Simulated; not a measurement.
## Nb2CN under changes of volume

One of the cells (11.340 Å³/atom); the others are scaled copies at fixed shape and fractional positions:

```xyz
4
Lattice="1.5884 0.9171 5.1900 -1.5884 0.9171 5.1900 0.0000 -1.8341 5.1900" Properties=species:S:1:pos:R:3 pbc="T T T"
Nb    0.0000    0.0000    3.9952
Nb    0.0000    0.0000   11.5747
N     0.0000    0.0000    7.7849
C     0.0000    0.0000    0.0000
```

The cell comes from a database or a generator and needn't be the stable form of this composition.

- Program: an electronic-structure code
- Functional: r2SCAN
- Potentials or basis: built-in PAW
- Cutoff: 500 eV (not typed: the program's choice for these potentials)
- k mesh: 10 × 10 × 10
- Occupations: fermi-dirac, width 0.05 eV
- Spin: no spin polarisation

| volume (Å³/atom) | energy over the lowest point (meV/atom) | pressure (GPa) | largest force (eV/Å) |
| --- | --- | --- | --- |
| 10.660 | 16.59 | 13.2 | 0.373 |
| 10.887 | 3.31 | 5.8 | 0.214 |
| 11.113 | 0.00 | -0.9 | 0.067 |
| 11.340 | ? | ? | ? |
| 11.567 | 19.37 | -12.3 | 0.197 |
| 11.794 | 40.32 | -17.1 | 0.315 |
| 12.021 | 67.75 | -21.5 | 0.425 |

Q: What does the run at 11.340 Å³/atom give?

A: Energy over the lowest point 5.66 meV/atom; pressure -6.9 GPa; largest force 0.070 eV/Å.

Worked out: A Birch-Murnaghan fit of order 3 (a polynomial in V^(-2/3)) to the other rows has its minimum at 11.08 Å³/atom with B0 = V·E''(V) = 314 GPa and B' = 4.3 at fixed shape and positions, which overstates the stiffness. It gives 5.66 meV/atom at 11.340 Å³/atom, against the run's 5.66, and -dE/dV = -6.9 GPa, against -6.9.

Energies are extrapolated to zero smearing.

Caveats: the PAW data sets come from PBE, with cores solved anew for the run's functional, which leaves a small shift of forces and pressure.

Cost: 7 timed runs behind this (r2SCAN single point; inputs of 4 atoms) needed 5.8 to 8.2 s of wall time each (median 7.8 s), on 2 threads of Arm Neoverse V2. Launch command: `dft run input.yaml --threads 2 --pin off --max-ram 5632MiB --backend cpu --events-out ev --progress --plain --runs-dir out`. The hosts were shared, and the program was a development build.
